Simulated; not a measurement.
# NiS: magnetic states

The task, for NiS: compare magnetic states; the runs are single point and relaxing cell and atoms.

Program: an electronic-structure code. Level of theory: DFT PBE, scalar-relativistic, plane waves, PAW. These are calculated values, not measurements.

**The experiment to reproduce.**

NiS, hexagonal NiAs-type phase

Q: Which phase is meant, and what is its c axis?
A: The NiAs-type form (P6₃/mmc), which is metastable at room temperature, where millerite is the stable form. A value quoted from earlier work gives c = 5.351 Å at room temperature, in the metallic state [1]. Cooling into the antiferromagnetic state lengthens c by about 1% [2], so a calculation for that state should not be judged against the room-temperature cell.

Q: When does the metal become a nonmetal?
A: At 246 K in polycrystalline Ni₀.₉₉₅S and 161 K in Ni₀.₉₈S [2]. Nickel vacancies lower the transition sharply; the two compositions were themselves estimated from these temperatures, using an earlier diagram [2]. Antiferromagnetic order sets in at the transition, according to earlier work cited there [2].

Q: How large is the gap?
A: Below the transition, the optical conductivity of both vacancy-containing samples has its onset near 0.15 eV, with a small Drude-like rise remaining at lower energy [2]. This is an onset read from the spectrum, not the gap of a stoichiometric crystal. The source treats it as a charge-transfer gap [2].

Q: Where do the valence and conduction states lie?
A: In the metallic phase, X-ray photoemission from polycrystalline NiS shows mainly Ni 3d states about 1.3 eV below the Fermi level, S 3p states near 4 eV and a further structure near 7 eV that the source's band calculation lacks [1]. Inverse photoemission places an empty e_g peak about 0.7 eV above the Fermi level [1]. Resolution is about 0.8 eV [1].

Q: And the core levels?
A: The Ni 2p₃/₂ and 2p₁/₂ binding energies are 853.4 and 870.7 eV, both with pronounced satellites [1]. These energies include relaxation around the core hole, which ground-state eigenvalues omit.

Sources

[1] "Electronic structure of NiS_{1-x}Se_x" (2000, arXiv:cond-mat/0004254)
[2] "Optical study of the metal-nonmetal transition in NiS" (1998, arXiv:cond-mat/9811329)

Compared below:

From “Phonons and Anisotropic Thermal Expansion Behaviour of NiX (X = S, Se, Te)”, 2019, arxiv:1902.08005, for a bulk crystal of NiS at 293 K: lattice constant a 3.4395 Å; lattice constant c 5.3514 Å.

The runs below are set against these values where they give the same quantity.

## 1. The starting structure

Symmetry: P6_3/mmc, No. 194, hexagonal system. The conventional cell has a = 3.425 Å, b = 3.425 Å, c = 5.340 Å, α = 90.00°, β = 90.00°, γ = 120.00°. Around Ni (site symmetry -3m) lie 6 S at 2.39 Å and 2 Ni at 2.67 Å. S (site symmetry -6m2) is surrounded by 6 Ni at 2.39 Å.

As a file:

```xyz
4
Lattice="3.4250 0.0000 0.0000 -1.7125 2.9661 0.0000 0.0000 0.0000 5.3400" Properties=species:S:1:pos:R:3 pbc="T T T"
Ni    0.0000    0.0000    0.0000
Ni    0.0000    0.0000    2.6700
S     0.0000    1.9774    1.3350
S     1.7125    0.9887    4.0050
```

The structure rests on an entry of the Crystallography Open Database; cell or positions may have been set otherwise for this series.

## 2. Single point: NiS, moments +−

input.yaml

```yaml
crystal:
  lattice:
    - [3.425, 0.0, 0.0]
    - [-1.7125, 2.966137008, 0.0]
    - [0.0, 0.0, 5.34]
  atoms:
    - { symbol: Ni, position: [0.0, 0.0, 0.0], spin: 1.5 }
    - { symbol: Ni, position: [0.0, 0.0, 0.5], spin: -1.5 }
    - { symbol: S, position: [0.3333333333, 0.6666666667, 0.25] }
    - { symbol: S, position: [0.6666666667, 0.3333333333, 0.75] }
magnetization:
  spin_polarized: true
scf:
  occupations: { method: gaussian, width: 0.02 }
output:
  forces: true
  stress: true
  populations: true
  write_density: true
  write_potential: true
  elf: true
  volumetric_format: npy
hamiltonian:
  xc: pbe
kpoints:
  mp_grid: { grid: [16, 16, 10] }
```

Started as:

```bash
dft run input.yaml --threads 4 --pin off --max-ram 8192MiB --backend cpu --events-out ev --progress --plain --runs-dir out
```

Standard output, cut to the lines that bear on the results:

```text
Warning: RAYON_NUM_THREADS=4 ignored (pool sized by the plan → 4); use --threads N
[...]
Pseudopotentials: kind: paw
Pseudopotential: Ni, paw, valence charge 18, recommended cutoff 420 eV (normal), Ni.paw
Pseudopotential: S, paw, valence charge 6, recommended cutoff 420 eV (normal), S.paw
Functional definition: PBE
[...]
Crystal: 4 atoms, lattice volume = 54.249 Å³
Basis set: ecut = 420 eV, 1085 PW (Γ), exchange–correlation on 48×48×72 points (8 copies of the dense FFT grid, shifted against one another)
Bands: 31, of which v1, the nominal top of the filled ones, is band 24 counted from 1 (23 counted from 0)
Symmetry: 12 space group operations
Space group: P-3m1 (ITA 164), of the structure as read, at distance tolerance 3.8e-5 Å
[...]
Fermi energy:    13.001137 eV
[...]
--- Forces (eV/Å), atoms counted from 1 ---
  atom   1  Ni     0.00000000     0.00000000     0.00000000
  atom   2  Ni     0.00000000     0.00000000     0.00000000
  atom   3  S      0.00000000     0.00000000     0.00004422
  atom   4  S     -0.00000000    -0.00000000    -0.00004422
[...]
--- Stress (GPa, compression-positive) ---
       -0.337870      -0.000000      -0.000000
       -0.000000      -0.337870      -0.000000
       -0.000000      -0.000000      -4.018254
  P = ⅓ Tr σ = -1.5647 GPa (-15.647 kbar)
--- Band table (eV; the first three rows and the last of 528) ---
[...]
--- Löwdin populations: 4 sites ---
  site symbol       q [e]    m [muB]
     0     Ni     17.3839     0.1903
     1     Ni     17.3839    -0.1903
     2      S      6.4032     0.0000
     3      S      6.4032     0.0000
  spilling = 0.008870 (of n_electrons = 48.000000)
```

Wall time 45 s (4 threads of Intel Xeon Platinum 8488C (Sapphire Rapids), shared host); peak memory 2.4 GiB.

Site by site:

| atom | moment in the atom's sphere (μB) | Löwdin electrons |
| --- | --- | --- |
| Ni1 | 0.20 | 17.38 |
| Ni2 | -0.20 | 17.38 |
| S3 | 0.00 | 6.40 |
| S4 | 0.00 | 6.40 |

The Löwdin counts miss 0.43 of the 48 electrons, which the atomic orbitals do not span, so they are no charges.

Density in a lattice plane of the grid's cell (edges 3.43 and 5.34 Å, at 0.000 of the third edge), which holds Ni.

Ten even steps from ' ' (0.15 e/Å³) to '@' (60.81 e/Å³):
```
++--..                      ..--
..                              
                                
                                
                                
                                
                                
..                              
++--..                      ..--
@@**::                      ::**
++--..                      ..--
..                              
                                
                                
                                
                                
                                
..                              
++--..                      ..--
@@**::                      ::**
```
Columns run along the first of these edges and rows up along the second, over one cell in 16 and 20 even steps from the bottom left corner. Atoms in the plane (fractional): Ni at (0.00, 0.00), Ni at (0.00, 0.50).

ELF in the same plane.

Ten even steps from ' ' (0.13) to '@' (0.73):
```
##**--..      ......      ..--**
==--..    ..--======--..    ..--
....    ..==**##%%##**==..    ..
      ..--**%%@@@@@@%%**--..    
    ..::==##%%@@@@@@%%##==::..  
      ..--**%%@@@@@@%%**--..    
....    ..==**######**==..    ..
==--..    ..--======--..    ..--
##**--..      ......      ..--**
@@##==::..              ..::==##
##**--..      ......      ..--**
==--..    ..--======--..    ..--
....    ..==**######**==..    ..
      ..--**%%@@@@@@%%**--..    
    ..::==##%%@@@@@@%%##==::..  
      ..--**%%@@@@@@%%**--..    
....    ..==**##%%##**==..    ..
==--..    ..--======--..    ..--
##**--..      ......      ..--**
@@%%++::..              ..::++%%
```
Columns run along the first of these edges and rows up along the second, over one cell in 16 and 20 even steps from the bottom left corner. Atoms in the plane (fractional): Ni at (0.00, 0.00), Ni at (0.00, 0.50).

Both are smooth fields of the valence electrons: close to the nuclei they are not physical.

Spin density (up less down) in a lattice plane of the grid's cell (edges 3.43 and 5.34 Å, at 0.000 of the third edge), which holds Ni.

Ten even steps from ' ' (-0.77 e/Å³) to '@' (0.85 e/Å³):
```
##**++======================++**
++++++======================++++
================================
================================
================================
================================
================================
================================
::::--======================--::
  ..--======================--..
::::--======================--::
================================
================================
================================
================================
================================
================================
++++++======================++++
##**++======================++**
@@%%++======================++%%
```
Columns run along the first of these edges and rows up along the second, over one cell in 16 and 20 even steps from the bottom left corner. Atoms in the plane (fractional): Ni at (0.00, 0.00), Ni at (0.00, 0.50).

The highest ELF values outside the cores: 0.87 on the S–Ni line, 0.8 Å from S; 0.87 in the shell around S, 0.7 Å from S.

## 3. Single point: no spin

input.yaml

```yaml
crystal:
  lattice:
    - [3.425, 0.0, 0.0]
    - [-1.7125, 2.966137008, 0.0]
    - [0.0, 0.0, 5.34]
  atoms:
    - { symbol: Ni, position: [0.0, 0.0, 0.0] }
    - { symbol: Ni, position: [0.0, 0.0, 0.5] }
    - { symbol: S, position: [0.3333333333, 0.6666666667, 0.25] }
    - { symbol: S, position: [0.6666666667, 0.3333333333, 0.75] }
scf:
  occupations: { method: gaussian, width: 0.02 }
output:
  forces: true
  stress: true
hamiltonian:
  xc: pbe
kpoints:
  mp_grid: { grid: [16, 16, 10] }
```

Started as:

```bash
dft run input.yaml --threads 4 --pin off --max-ram 8192MiB --backend cpu --events-out ev --progress --plain --runs-dir out
```

Standard output, cut to the lines that bear on the results:

```text
Warning: RAYON_NUM_THREADS=4 ignored (pool sized by the plan → 4); use --threads N
[...]
[... 4 set-up lines as earlier in the session ...]
[...]
Crystal: 4 atoms, lattice volume = 54.249 Å³
[...]
Fermi energy:    13.013890 eV
[...]
--- Forces (eV/Å), atoms counted from 1 ---
  atom   1  Ni     0.00000000     0.00000000    -0.00000000
  atom   2  Ni    -0.00000000     0.00000000     0.00000000
  atom   3  S      0.00000000     0.00000000     0.00000000
  atom   4  S     -0.00000000    -0.00000000     0.00000000
[...]
--- Stress (GPa, compression-positive) ---
       -0.546671      -0.000000       0.000000
       -0.000000      -0.546671      -0.000000
       -0.000000      -0.000000      -4.253115
  P = ⅓ Tr σ = -1.7822 GPa (-17.822 kbar)
```

Run time: 2.4 s. Hardware: 4 threads of Intel Xeon Platinum 8488C (Sapphire Rapids), shared host; peak memory 0.53 GiB.

## 4. Single point: moments ++

input.yaml

```yaml
crystal:
  lattice:
    - [3.425, 0.0, 0.0]
    - [-1.7125, 2.966137008, 0.0]
    - [0.0, 0.0, 5.34]
  atoms:
    - { symbol: Ni, position: [0.0, 0.0, 0.0], spin: 1.5 }
    - { symbol: Ni, position: [0.0, 0.0, 0.5], spin: 1.5 }
    - { symbol: S, position: [0.3333333333, 0.6666666667, 0.25] }
    - { symbol: S, position: [0.6666666667, 0.3333333333, 0.75] }
magnetization:
  spin_polarized: true
scf:
  occupations: { method: gaussian, width: 0.02 }
output:
  forces: true
  stress: true
  populations: true
hamiltonian:
  xc: pbe
kpoints:
  mp_grid: { grid: [16, 16, 10] }
```

Started as:

```bash
dft run input.yaml --threads 4 --pin off --max-ram 8192MiB --backend cpu --events-out ev --progress --plain --runs-dir out
```

Standard output, cut to the lines that bear on the results:

```text
Warning: RAYON_NUM_THREADS=4 ignored (pool sized by the plan → 4); use --threads N
[...]
[... 4 set-up lines as earlier in the session ...]
[...]
Crystal: 4 atoms, lattice volume = 54.249 Å³
Basis set: ecut = 420 eV, 1085 PW (Γ), exchange–correlation on 48×48×72 points (8 copies of the dense FFT grid, shifted against one another)
[...]
WARN: the starting moments were not kept: the SCF closed with an absolute magnetisation of 2.5e-7 μB, where they sum to 3 μB in size (2 sites). That is at most 0.1 of that sum. Measured as dr2_m measures the in/out step, that magnetisation stands 1.1e-14 eV from none, at or under the [...]
  atom   3  S      0.00000000     0.00000000     0.00000000
  atom   4  S     -0.00000000    -0.00000000     0.00000000
[...]
--- Stress (GPa, compression-positive) ---
       -0.547211      -0.000000       0.000000
       -0.000000      -0.547211      -0.000000
       -0.000000      -0.000000      -4.253481
  P = ⅓ Tr σ = -1.7826 GPa (-17.826 kbar)
--- Band table (eV; the first three rows and the last of 360) ---
[...]
--- Löwdin populations: 4 sites ---
  site symbol       q [e]    m [muB]
     0     Ni     17.3868     0.0000
     1     Ni     17.3868     0.0000
     2      S      6.3997     0.0000
     3      S      6.3997     0.0000
  spilling = 0.008894 (of n_electrons = 48.000000)
```

It took 57 s on 4 threads of Intel Xeon Platinum 8488C (Sapphire Rapids), shared host; peak memory 2.4 GiB.

By site:

```csv
atom,Löwdin electrons
Ni1,17.39
Ni2,17.39
S3,6.40
S4,6.40
```

The Löwdin counts miss 0.43 of the 48 electrons, which the atomic orbitals do not span, so they are no charges.

(Continued in part 2 of 3.)
